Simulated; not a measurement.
# Ti4O5: one candidate structure, part 2 of 2

Where does Ti4O5 go from the start given, structure listed in a database for this formula (I4/m, No. 87)?

DFT PBE, scalar-relativistic, plane waves, PAW. The steps go on from the part before.

### Step 3. Relaxing cell and atoms

input.yaml reads:

```yaml
crystal:
  lattice:
    - [-3.3061679222, 3.3061679222, 2.0752854791]
    - [3.3061679222, -3.3061679222, 2.0752854791]
    - [3.3061679222, 3.3061679222, -2.0752854791]
  atoms:
    - { symbol: Ti, position: [0.60869752, 0.21654752, 0.82524503] }
    - { symbol: Ti, position: [0.21654752, 0.39130248, 0.60785] }
    - { symbol: Ti, position: [0.78345248, 0.60869752, 0.39215] }
    - { symbol: Ti, position: [0.39130248, 0.78345248, 0.17475497] }
    - { symbol: O, position: [0.90887014, 0.31074964, 0.21961978] }
    - { symbol: O, position: [0.31074964, 0.09112985, 0.40187949] }
    - { symbol: O, position: [0.68925036, 0.90887014, 0.59812051] }
    - { symbol: O, position: [0.09112985, 0.68925036, 0.78038022] }
    - { symbol: O, position: [0.5, 0.5, 0.0] }
basis:
  ecutwfc: 420
kpoints:
  mp_grid: { grid: [10, 10, 10] }
hamiltonian:
  xc: pbe
scf:
  occupations: { method: gaussian, width: 0.1 }
output:
  forces: true
  stress: true
  eigenvalues: true
relax:
  adjacent_minimum: "off"
  f_tol: 0.01
  max_steps: 80
  cell: { stress_tol: 0.05 }
```

Log:

```text
Warning: RAYON_NUM_THREADS=1 ignored (pool sized by the plan → 1); use --threads N
Engine: dft, x86_64-unknown-linux-gnu
Pseudopotentials: kind: paw
Pseudopotential: Ti, paw, valence charge 12, recommended cutoff 420 eV (normal), Ti.paw
Pseudopotential: O, paw, valence charge 6, recommended cutoff 420 eV (normal), O.paw
Functional definition: PBE
  parameter kappa = 0.804
  parameter beta = 0.06672455060314922
  exchange = pbe_x(kappa = kappa, mu = beta*pi^2/3)
  correlation = pbe_c(beta = beta)
Crystal: 9 atoms, lattice volume = 90.738 Å³
Basis set: ecut = 420 eV, 1759 PW (Γ), exchange–correlation on 72×72×72 points (8 copies of the dense FFT grid, shifted against one another)
Bands: 48, of which v1, the nominal top of the filled ones, is band 39 counted from 1 (38 counted from 0)
Symmetry: 8 space group operations
Space group: I4/m (ITA 87), of the structure as read, at distance tolerance 4.5e-5 Å
k-points: 144 of 1000
Non-local potential: Ti, projectors of the file, l = 0: 3, l = 1: 2, l = 2: 3, l = 3: 1
Non-local potential: O, projectors of the file, l = 0: 2, l = 1: 2, l = 2: 1
PAW form: soft (Blöchl's): semilocal exchange-correlation on the pseudo side does not see the compensation charge
PAW one-centre angular grid: Ti, 590 points (default); XC on 64 Gauss nodes
PAW one-centre angular grid: O, 110 points (default); XC on 64 Gauss nodes
Initial density: superposition of atomic densities (neutral atoms: chi_scale 0, normalization atom), corrected by the library's trained network
Initial wavefunctions: pseudopotential atomic-orbital guess
Functional: x = pbe(κ = 0.804, μ = 0.2195149727645171), c = pbe(β = 0.06672455060314922)
SCF iter   1: F=—  HF=-12847.792576 eV  |F-HF|=—  |Δ(HF+E_count)|=         —  Δρ=5.95e-3  dr2=1.28e-2  ethr=1.77e-3  ⟨swp⟩=4.3  Hψ=25598  notcnv=0
preconditioner: auto → LDOS  [metal: Δε(μ)=0.015 eV  Ē_g=10.136 eV  σ=0.100 eV  W_gap=0.08  n_scr=32 (ndim 8)  ℏωp=26.4 eV  f_vac=0.028  D(μ)=3.77/eV (n_scr^D=36)  β→1.0]
SCF iter   2: F=—  HF=-12847.793787 eV  |F-HF|=—  |Δ(HF+E_count)|=   1.21e-3  Δρ=1.76e-3  dr2=1.77e-3  ethr=1.64e-5  ⟨swp⟩=2.1  Hψ=13155  notcnv=0  defer=1
SCF iter   3: F=—  HF=-12847.793190 eV  |F-HF|=—  |Δ(HF+E_count)|=   5.98e-4  Δρ=5.04e-4  dr2=1.83e-4  ethr=2.26e-6  ⟨swp⟩=2.0  Hψ=12258  notcnv=0  defer=1
SCF iter   4: F=—  HF=-12847.793146 eV  |F-HF|=—  |Δ(HF+E_count)|=   4.35e-5  Δρ=1.04e-4  dr2=6.30e-6  ethr=2.35e-7  ⟨swp⟩=2.2  Hψ=10523  notcnv=0  defer=1
SCF iter   5: F=—  HF=-12847.793145 eV  |F-HF|=—  |Δ(HF+E_count)|=   9.04e-7  Δρ=2.39e-5  dr2=3.12e-7  ethr=8.07e-9  ⟨swp⟩=2.1  Hψ=11784  notcnv=0  defer=1
SCF iter   6: F=-12847.793145 eV  HF=-12847.793145 eV  |F-HF|=8.35e-9  |Δ(HF+E_count)|=   9.50e-8  Δρ=6.13e-6  dr2=2.20e-8  ethr=1.28e-10  ⟨swp⟩=12.1  Hψ=30867  notcnv=0
SCF 1 converged in 6 iterations: F = -12847.793145 eV  dr2 = 2.20e-8
relax step   1: F+E_penalty+E_count = -12847.79314537 eV  Δ(F+E_penalty+E_count) = +0.000e0 eV  max|allowed force component| = 1.028e-1 eV/Å  Δτ_max = 0.0000 Å  P = +2.578 GPa  Ω = 90.738 Å³  (6 SCF iters, dr2 threshold 1.00e-7 eV, accepted)
Crystal: 9 atoms, lattice volume = 91.414 Å³
Basis set: ecut = 420 eV, 1775 PW (Γ), exchange–correlation on 72×72×72 points (8 copies of the dense FFT grid, shifted against one another)
Initial density: handed on by an earlier stage of this run
Initial wavefunctions: those handed on with the density
iter 1 solved again at ethr=1.97e-6 eV; its pass at ethr=3.10e-3 eV (dr2=1.54e-3 eV) is discarded
SCF iter   1: F=—  HF=-12847.800738 eV  |F-HF|=—  |Δ(HF+E_count)|=         —  Δρ=1.44e-3  dr2=1.36e-3  ethr=1.97e-6  ⟨swp⟩=2.0  Hψ=33083  notcnv=0
preconditioner: auto → LDOS  [metal: Δε(μ)=0.020 eV  Ē_g=10.075 eV  σ=0.100 eV  W_gap=0.11  n_scr=32 (ndim 8)  ℏωp=26.3 eV  f_vac=0.029  D(μ)=3.83/eV (n_scr^D=36)  β→1.0]
SCF iter   2: F=—  HF=-12847.800669 eV  |F-HF|=—  |Δ(HF+E_count)|=   6.92e-5  Δρ=9.92e-4  dr2=7.99e-4  ethr=1.74e-6  ⟨swp⟩=2.0  Hψ=11988  notcnv=0
SCF iter   3: F=—  HF=-12847.800408 eV  |F-HF|=—  |Δ(HF+E_count)|=   2.61e-4  Δρ=1.57e-4  dr2=1.91e-5  ethr=1.02e-6  ⟨swp⟩=2.0  Hψ=11937  notcnv=0
SCF iter   4: F=-12847.800405 eV  HF=-12847.800405 eV  |F-HF|=2.64e-8  |Δ(HF+E_count)|=   2.91e-6  Δρ=3.14e-5  dr2=5.67e-7  ethr=1.15e-9  ⟨swp⟩=5.4  Hψ=32359  notcnv=0
SCF 2 converged in 4 iterations: F = -12847.800405 eV  dr2 = 5.67e-7
relax step   2: F+E_penalty+E_count = -12847.80040535 eV  Δ(F+E_penalty+E_count) = -7.260e-3 eV  max|allowed force component| = 3.451e-2 eV/Å  Δτ_max = 0.0071 Å  P = +0.693 GPa  Ω = 91.414 Å³  energy of the carried Pulay correction = -2.785e-3 eV  (4 SCF iters, dr2 threshold 9.00e-7 eV, accepted)
Crystal: 9 atoms, lattice volume = 91.682 Å³
iter 1 solved again at ethr=4.23e-7 eV; its pass at ethr=3.10e-3 eV (dr2=3.30e-4 eV) is discarded
SCF iter   1: F=—  HF=-12847.800544 eV  |F-HF|=—  |Δ(HF+E_count)|=         —  Δρ=7.38e-4  dr2=3.03e-4  ethr=4.23e-7  ⟨swp⟩=2.2  Hψ=32054  notcnv=0
preconditioner: auto → LDOS  [metal: Δε(μ)=0.022 eV  Ē_g=10.057 eV  σ=0.100 eV  W_gap=0.12  n_scr=32 (ndim 8)  ℏωp=26.3 eV  f_vac=0.028  D(μ)=3.84/eV (n_scr^D=36)  β→1.0]
SCF iter   2: F=—  HF=-12847.800527 eV  |F-HF|=—  |Δ(HF+E_count)|=   1.67e-5  Δρ=4.16e-4  dr2=1.44e-4  ethr=3.88e-7  ⟨swp⟩=2.0  Hψ=11972  notcnv=0
SCF iter   3: F=—  HF=-12847.800481 eV  |F-HF|=—  |Δ(HF+E_count)|=   4.58e-5  Δρ=8.33e-5  dr2=5.39e-6  ethr=1.84e-7  ⟨swp⟩=2.0  Hψ=11935  notcnv=0
SCF iter   4: F=-12847.800480 eV  HF=-12847.800480 eV  |F-HF|=3.93e-9  |Δ(HF+E_count)|=   1.16e-6  Δρ=1.58e-5  dr2=1.36e-7  ethr=1.15e-9  ⟨swp⟩=7.2  Hψ=28335  notcnv=0
SCF 3 converged in 4 iterations: F = -12847.800480 eV  dr2 = 1.36e-7
relax step   3: F+E_penalty+E_count = -12847.80047997 eV  Δ(F+E_penalty+E_count) = -7.462e-5 eV  max|allowed force component| = 1.083e-2 eV/Å  Δτ_max = 0.0038 Å  P = -0.017 GPa  Ω = 91.682 Å³  energy of the carried Pulay correction = -3.881e-3 eV  (4 SCF iters, dr2 threshold 9.00e-7 eV, accepted)
Crystal: 9 atoms, lattice volume = 91.681 Å³
iter 1 solved again at ethr=2.50e-8 eV; its pass at ethr=3.10e-3 eV (dr2=1.95e-5 eV) is discarded
SCF iter   1: F=—  HF=-12847.800535 eV  |F-HF|=—  |Δ(HF+E_count)|=         —  Δρ=1.79e-4  dr2=1.84e-5  ethr=2.50e-8  ⟨swp⟩=2.4  Hψ=29570  notcnv=0
preconditioner: auto → LDOS  [metal: Δε(μ)=0.024 eV  Ē_g=10.058 eV  σ=0.100 eV  W_gap=0.14  n_scr=32 (ndim 8)  ℏωp=26.3 eV  f_vac=0.028  D(μ)=3.84/eV (n_scr^D=36)  β→1.0]
SCF iter   2: F=—  HF=-12847.800534 eV  |F-HF|=—  |Δ(HF+E_count)|=   9.44e-7  Δρ=9.35e-5  dr2=7.98e-6  ethr=2.36e-8  ⟨swp⟩=2.0  Hψ=11985  notcnv=0
SCF iter   3: F=—  HF=-12847.800522 eV  |F-HF|=—  |Δ(HF+E_count)|=   1.18e-5  Δρ=2.23e-5  dr2=3.60e-7  ethr=1.02e-8  ⟨swp⟩=2.0  Hψ=11970  notcnv=0
SCF iter   4: F=—  HF=-12847.800523 eV  |F-HF|=—  |Δ(HF+E_count)|=   1.16e-6  Δρ=3.19e-6  dr2=5.33e-9  ethr=9.40e-12  ⟨swp⟩=4.2  Hψ=28969  notcnv=0
SCF iter   5: F=-12847.800523 eV  HF=-12847.800523 eV  |F-HF|=6.91e-11  |Δ(HF+E_count)|=  1.64e-10  Δρ=8.47e-7  dr2=3.76e-10  ethr=6.84e-12  ⟨swp⟩=2.0  Hψ=25140  notcnv=0
SCF 4 converged in 5 iterations: F = -12847.800523 eV  dr2 = 3.76e-10
relax step   4: F+E_penalty+E_count = -12847.80052316 eV  Δ(F+E_penalty+E_count) = -4.319e-5 eV  max|allowed force component| = 1.294e-3 eV/Å  Δτ_max = 0.0009 Å  P = +0.008 GPa  Ω = 91.681 Å³  energy of the carried Pulay correction = -3.878e-3 eV  (5 SCF iters, dr2 threshold 7.33e-9 eV, accepted)
Initial wavefunctions: pseudopotential atomic-orbital guess (no wavefunctions were taken with the density)
iter 1 solved again at ethr=3.07e-8 eV; its pass at ethr=3.10e-3 eV (dr2=2.40e-5 eV) is discarded
SCF iter   1: F=—  HF=-12847.804415 eV  |F-HF|=—  |Δ(HF+E_count)|=         —  Δρ=2.02e-4  dr2=1.95e-6  ethr=3.07e-8  ⟨swp⟩=5.7  Hψ=48225  notcnv=0
SCF iter   2: F=—  HF=-12847.804656 eV  |F-HF|=—  |Δ(HF+E_count)|=   2.41e-4  Δρ=5.00e-5  dr2=1.55e-6  ethr=2.49e-9  ⟨swp⟩=2.0  Hψ=10248  notcnv=0
SCF iter   3: F=—  HF=-12847.804655 eV  |F-HF|=—  |Δ(HF+E_count)|=   7.27e-7  Δρ=1.31e-5  dr2=6.82e-8  ethr=1.99e-9  ⟨swp⟩=2.0  Hψ=9907  notcnv=0
SCF iter   4: F=—  HF=-12847.804656 eV  |F-HF|=—  |Δ(HF+E_count)|=   3.46e-7  Δρ=2.15e-6  dr2=2.29e-9  ethr=8.74e-11  ⟨swp⟩=2.0  Hψ=10091  notcnv=0
SCF iter   5: F=-12847.804656 eV  HF=-12847.804656 eV  |F-HF|=8.37e-11  |Δ(HF+E_count)|=   7.58e-9  Δρ=3.10e-7  dr2=4.37e-11  ethr=1.00e-12  ⟨swp⟩=6.5  Hψ=32971  notcnv=0
SCF 5 converged in 5 iterations: F = -12847.804656 eV  dr2 = 4.37e-11
relax step   5: F+E_penalty+E_count = -12847.80465552 eV  Δ(F+E_penalty+E_count) = -4.132e-3 eV  max|allowed force component| = 1.276e-3 eV/Å  Δτ_max = 0.0000 Å  P = +0.087 GPa  Ω = 91.681 Å³  stress off target by 1.10e-1 GPa  SCF on the basis re-selected at this cell (its energy is not comparable with the rows above)  (5 SCF iters)
basis re-selected at this cell: Δ(F+E_penalty+E_count) = -4.132e-3 eV, ΔP = +0.079 GPa vs the last step (what re-selecting the basis moved, of the pressure what is left beyond the Pulay correction that the steps carried, after the strain that the cell walked since its last selection, with what the two solves' SCF thresholds leave and, on support functions, any second-order correction that the steps lacked; it is no measure of the basis error at this ecutwfc). This SCF's stress stands 1.10e-1 GPa from its target on what of the cell is left free (relax.cell.stress_tol is 5.00e-2 GPa) and its largest allowed force component is 1.28e-3 eV/Å (relax.f_tol is 1.00e-2 eV/Å): not within both, so this SCF does not close the relaxation
Crystal: 9 atoms, lattice volume = 91.728 Å³
iter 1 solved again at ethr=1.48e-8 eV; its pass at ethr=3.10e-3 eV (dr2=1.16e-5 eV) is discarded
SCF iter   1: F=—  HF=-12847.804482 eV  |F-HF|=—  |Δ(HF+E_count)|=         —  Δρ=9.82e-5  dr2=1.01e-5  ethr=1.48e-8  ⟨swp⟩=2.1  Hψ=31163  notcnv=0
preconditioner: auto → LDOS  [metal: Δε(μ)=0.024 eV  Ē_g=10.055 eV  σ=0.100 eV  W_gap=0.13  n_scr=32 (ndim 8)  ℏωp=26.3 eV  f_vac=0.028  D(μ)=3.84/eV (n_scr^D=36)  β→1.0]
SCF iter   2: F=—  HF=-12847.804474 eV  |F-HF|=—  |Δ(HF+E_count)|=   7.77e-6  Δρ=6.73e-5  dr2=5.87e-6  ethr=1.29e-8  ⟨swp⟩=2.0  Hψ=12018  notcnv=0
SCF iter   3: F=—  HF=-12847.804472 eV  |F-HF|=—  |Δ(HF+E_count)|=   2.04e-6  Δρ=9.95e-6  dr2=6.55e-8  ethr=7.53e-9  ⟨swp⟩=2.0  Hψ=11980  notcnv=0
SCF iter   4: F=-12847.804472 eV  HF=-12847.804472 eV  |F-HF|=8.77e-10  |Δ(HF+E_count)|=   4.60e-9  Δρ=2.76e-6  dr2=4.36e-9  ethr=3.88e-11  ⟨swp⟩=5.1  Hψ=23443  notcnv=0
SCF 6 converged in 4 iterations: F = -12847.804472 eV  dr2 = 4.36e-9
relax step   6: F+E_penalty+E_count = -12847.80447211 eV  Δ(F+E_penalty+E_count) = +1.834e-4 eV  max|allowed force component| = 3.651e-3 eV/Å  Δτ_max = 0.0005 Å  P = -0.012 GPa  Ω = 91.728 Å³  energy of the carried Pulay correction = -1.921e-4 eV  (4 SCF iters, dr2 threshold 3.03e-8 eV, accepted)
iter 1 solved again at ethr=2.60e-8 eV; its pass at ethr=3.10e-3 eV (dr2=2.03e-5 eV) is discarded
SCF iter   1: F=—  HF=-12847.804632 eV  |F-HF|=—  |Δ(HF+E_count)|=         —  Δρ=4.10e-6  dr2=4.54e-9  ethr=2.60e-8  ⟨swp⟩=5.8  Hψ=48670  notcnv=0
preconditioner: auto → LDOS  [metal: Δε(μ)=0.023 eV  Ē_g=10.055 eV  σ=0.100 eV  W_gap=0.13  n_scr=32 (ndim 8)  ℏωp=26.3 eV  f_vac=0.028  D(μ)=3.84/eV (n_scr^D=36)  β→1.0]
SCF iter   2: F=—  HF=-12847.804625 eV  |F-HF|=—  |Δ(HF+E_count)|=   7.33e-6  Δρ=1.97e-6  dr2=2.42e-9  ethr=5.82e-12  ⟨swp⟩=3.9  Hψ=17021  notcnv=0
SCF iter   3: F=—  HF=-12847.804625 eV  |F-HF|=—  |Δ(HF+E_count)|=  3.57e-10  Δρ=6.67e-7  dr2=2.79e-10  ethr=3.11e-12  ⟨swp⟩=2.8  Hψ=13327  notcnv=0
SCF iter   4: F=-12847.804625 eV  HF=-12847.804625 eV  |F-HF|=7.28e-12  |Δ(HF+E_count)|=  1.82e-11  Δρ=1.56e-7  dr2=1.73e-11  ethr=1.00e-12  ⟨swp⟩=8.5  Hψ=26166  notcnv=0
SCF 7 converged in 4 iterations: F = -12847.804625 eV  dr2 = 1.73e-11
relax step   7: F+E_penalty+E_count = -12847.80462490 eV  Δ(F+E_penalty+E_count) = -1.528e-4 eV  max|allowed force component| = 3.647e-3 eV/Å  Δτ_max = 0.0000 Å  P = -0.010 GPa  Ω = 91.728 Å³  stress off target by 2.80e-2 GPa  SCF on the basis re-selected at this cell (its energy is not comparable with the rows above)  (4 SCF iters)
basis re-selected at this cell: Δ(F+E_penalty+E_count) = -1.528e-4 eV, ΔP = +0.002 GPa vs the last step (what re-selecting the basis moved, of the pressure what is left beyond the Pulay correction that the steps carried, after the strain that the cell walked since its last selection, with what the two solves' SCF thresholds leave and, on support functions, any second-order correction that the steps lacked; it is no measure of the basis error at this ecutwfc). This SCF's stress stands 2.80e-2 GPa from its target on what of the cell is left free (relax.cell.stress_tol is 5.00e-2 GPa) and its largest allowed force component is 3.65e-3 eV/Å (relax.f_tol is 1.00e-2 eV/Å): within both
SCF converged after 4 iterations
Free energy (F): -12847.804625 eV
Harris-Foulkes:  -12847.804625 eV  (|F-HF|=7.28e-12)
Internal energy: -12847.785431 eV  (E = F + TS)
E sigma→0 (E₀):  -12847.795028 eV
Entropy (-TS):   -0.019194 eV (-2.133 meV/atom)
Fermi energy:    15.114843 eV
--- Per-component energies (eV) ---
  E_band       = -531.716961
  E_kinetic    = 1978.881635
  E_local      = -4615.438536  (includes V_loc(G=0)·N_el)
  E_nonlocal   = 271.102371
  E_hartree    = 1831.049224
  E_xc         = -764.230154
  E_vxc        = -966.358314  (∫ρ·V_xc dr)
  E_paw        = -4981.364225  (= ΣΔE_a)
  E_vpaw       = -862.015328  (= ΣTr[D̂ρ^β])
  E_aug_tail   = 0.012574  (compensation charges beyond the density's cutoff)
  E_ewald      = -6567.798321
  E_smearing   = -0.019194  (= −TS)
  E_closure    = -0.000000  (closes the sum)
  Σ components = -12847.804625   (vs F -12847.804625, Δ=0.00e0)
--- Forces (eV/Å), atoms counted from 1 ---
  atom   1  Ti    -0.00364706    -0.00269254     0.00000000
  atom   2  Ti     0.00269254    -0.00364706     0.00000000
  atom   3  Ti    -0.00269254     0.00364706     0.00000000
  atom   4  Ti     0.00364706     0.00269254     0.00000000
  atom   5  O      0.00006752     0.00084002     0.00000000
  atom   6  O     -0.00084002     0.00006752     0.00000000
  atom   7  O      0.00084002    -0.00006752     0.00000000
  atom   8  O     -0.00006752    -0.00084002     0.00000000
  atom   9  O     -0.00000000    -0.00000000     0.00000000
  max |Σ_I F_I| component: 4.99e-18 eV/Å
--- Stress (GPa, compression-positive) ---
       -0.000829      -0.000000       0.000000
        0.000000      -0.000829       0.000000
        0.000000      -0.000000      -0.027951
  P = ⅓ Tr σ = -0.0099 GPa (-0.099 kbar)
--- Band table (eV; the first three rows and the last of 144) ---
  k-point 0: bands = ["-43.1473", "-43.0381", "-43.0269", "-43.0269", "-19.7324", "-19.6020", "-19.5786", "-19.5786", "-19.5056", "-19.5056", "-19.3644", "-19.3376", "-19.2679", "-19.2191", "-19.1490", "-19.1490", "-6.5725", "-5.5574", "-5.5574", "-5.3568", "-5.1965", "7.2920", "7.3484", "7.3484", "7.6175", "7.6857", "8.2298", "8.2298", "8.4481", "8.6969", "8.6969", "8.7874", "9.2636", "10.2962", "10.3782", "10.3782", "13.9811", "13.9811", "14.4155", "14.9206", "15.2678", "15.6160", "15.6160", "15.6530", "15.6530", "15.8884", "16.2508", "16.9258"]
  k-point 1: bands = ["-43.1450", "-43.0437", "-43.0268", "-43.0237", "-19.7333", "-19.5992", "-19.5862", "-19.5662", "-19.5113", "-19.5060", "-19.3566", "-19.3379", "-19.2659", "-19.2207", "-19.1599", "-19.1470", "-6.5381", "-5.5801", "-5.5603", "-5.3708", "-5.1925", "7.1488", "7.2855", "7.5045", "7.6173", "7.7561", "8.2258", "8.2629", "8.5470", "8.5747", "8.7233", "8.9458", "9.2295", "10.2079", "10.2575", "10.3516", "13.8187", "13.9558", "14.4467", "14.9501", "15.2654", "15.5794", "15.6112", "15.6684", "15.7879", "15.9691", "16.3287", "16.8921"]
  k-point 2: bands = ["-43.1384", "-43.0548", "-43.0265", "-43.0196", "-19.7341", "-19.6104", "-19.5795", "-19.5410", "-19.5243", "-19.5070", "-19.3386", "-19.3375", "-19.2635", "-19.2256", "-19.1896", "-19.1414", "-6.4407", "-5.6334", "-5.5701", "-5.4122", "-5.1895", "7.0478", "7.2183", "7.6177", "7.6316", "7.8637", "8.2575", "8.3225", "8.4525", "8.7720", "8.7985", "9.1540", "9.1692", "9.7896", "10.1507", "10.2843", "13.4420", "13.8948", "14.4988", "15.0483", "15.3403", "15.4507", "15.6088", "15.7330", "16.0595", "16.0987", "16.5234", "16.7962"]
  k-point 143: bands = ["-43.0845", "-43.0845", "-43.0410", "-43.0298", "-19.7511", "-19.6377", "-19.5965", "-19.5004", "-19.5004", "-19.3915", "-19.3571", "-19.3571", "-19.2820", "-19.2820", "-19.2436", "-19.0996", "-5.7628", "-5.7118", "-5.7118", "-5.7051", "-5.3531", "7.1271", "7.1271", "7.2884", "7.2957", "7.5667", "8.8172", "8.9974", "8.9974", "9.0252", "9.0252", "9.3428", "9.4795", "9.5969", "9.5969", "9.8059", "12.5837", "13.0605", "13.7595", "14.4709", "14.4709", "16.2924", "16.3404", "16.3404", "16.6099", "16.6306", "16.6306", "16.6620"]
--- Relaxed structure (5 steps of the walk, 5 accepted, 2 SCFs on fresh bases) ---
  F+E_penalty+E_count = -12847.80462490 eV   max|allowed force component| = 3.647e-3 eV/Å   (the final SCF, on the basis selected at the relaxed cell)
  cell:  # Å, volume = 91.7278 Å³
    - [-3.316308835298881, 3.316308835298881, 2.08511914312846]
    - [3.316308835298881, -3.316308835298881, 2.08511914312846]
    - [3.316308835298881, 3.316308835298881, -2.08511914312846]
  atoms:
    - { symbol: Ti, position: [0.6075558024722949, 0.21635282792628577, 0.8239086303985806] }
    - { symbol: Ti, position: [0.21635282792628577, 0.39244419752770526, 0.6087970254539911] }
    - { symbol: Ti, position: [0.7836471720737143, 0.6075558024722948, 0.39120297454600905] }
    - { symbol: Ti, position: [0.3924441975277052, 0.7836471720737143, 0.17609136960141947] }
    - { symbol: O, position: [0.9078564645011837, 0.3094430142516148, 0.21729947875279879] }
    - { symbol: O, position: [0.30944301425161486, 0.09214353549881606, 0.4015865497504309] }
    - { symbol: O, position: [0.690556985748385, 0.9078564645011837, 0.598413450249569] }
    - { symbol: O, position: [0.092143535498816, 0.6905569857483852, 0.7827005212472012] }
    - { symbol: O, position: [0.4999999999999999, 0.4999999999999999, 2.863722072702381e-20] }
```

Wall time 3 min (1 thread of an x86-64 CPU, shared host); peak memory 0.76 GiB.

The steps of the relaxation:

```csv
step,energy from step 1 (eV/cell),largest force component (eV/Å),pressure (GPa),volume (Å³)
1,0.0000,0.1028,2.58,90.74
2,-0.0073,0.0345,0.69,91.41
3,-0.0073,0.0108,-0.02,91.68
4,-0.0074,0.0013,0.01,91.68
5,-0.0115,0.0013,0.09,91.68
6,-0.0113,0.0037,-0.01,91.73
7,-0.0115,0.0036,-0.01,91.73
```

Step 1 is the start. Steps 5, 7 each repeat the geometry before them on a plane-wave basis chosen anew, so the energy can jump there without any move.

Lengths and angles in the start's conventional setting:

|  | before | after | change |
| --- | --- | --- | --- |
| a (Å) | 6.612 | 6.633 | +0.3 % |
| b (Å) | 6.612 | 6.633 | +0.3 % |
| c (Å) | 4.151 | 4.170 | +0.5 % |
| volume (Å³/atom) | 10.08 | 10.19 | +1.1 % |
| shortest distance (Å) | 2.007 | 2.012 | +0.2 % |
| space group (0.01 Å) | I4/m | I4/m | same |

The run keeps the 8 symmetry operations of the start, so it could not have lowered the symmetry.

### Step 4. Results

What follows sums up all 2 parts. Changes of volume or cell count from the first structure of part 1.

Formation energies count from the elements, computed with the same settings in runs not shown here.

| quantity | value |
| --- | --- |
| cell (conventional) | a = 6.633 Å, b = 6.633 Å, c = 4.170 Å, α = 90.00°, β = 90.00°, γ = 90.00° |
| space group | I4/m (No. 87) |
| volume | 10.19 Å³/atom |
| gap on the mesh | none (metal) |
| formation energy from the elements | -2.698 eV/atom |

The space group stayed I4/m, and from the first guess the volume went from 10.08 to 10.19 Å³/atom. With -2.70 eV/atom it lies under the elements, which doesn't yet make it stable against other compounds of them. A spin-polarised run here lost its starting moments, which speaks against magnetism, though one start doesn't rule it out.
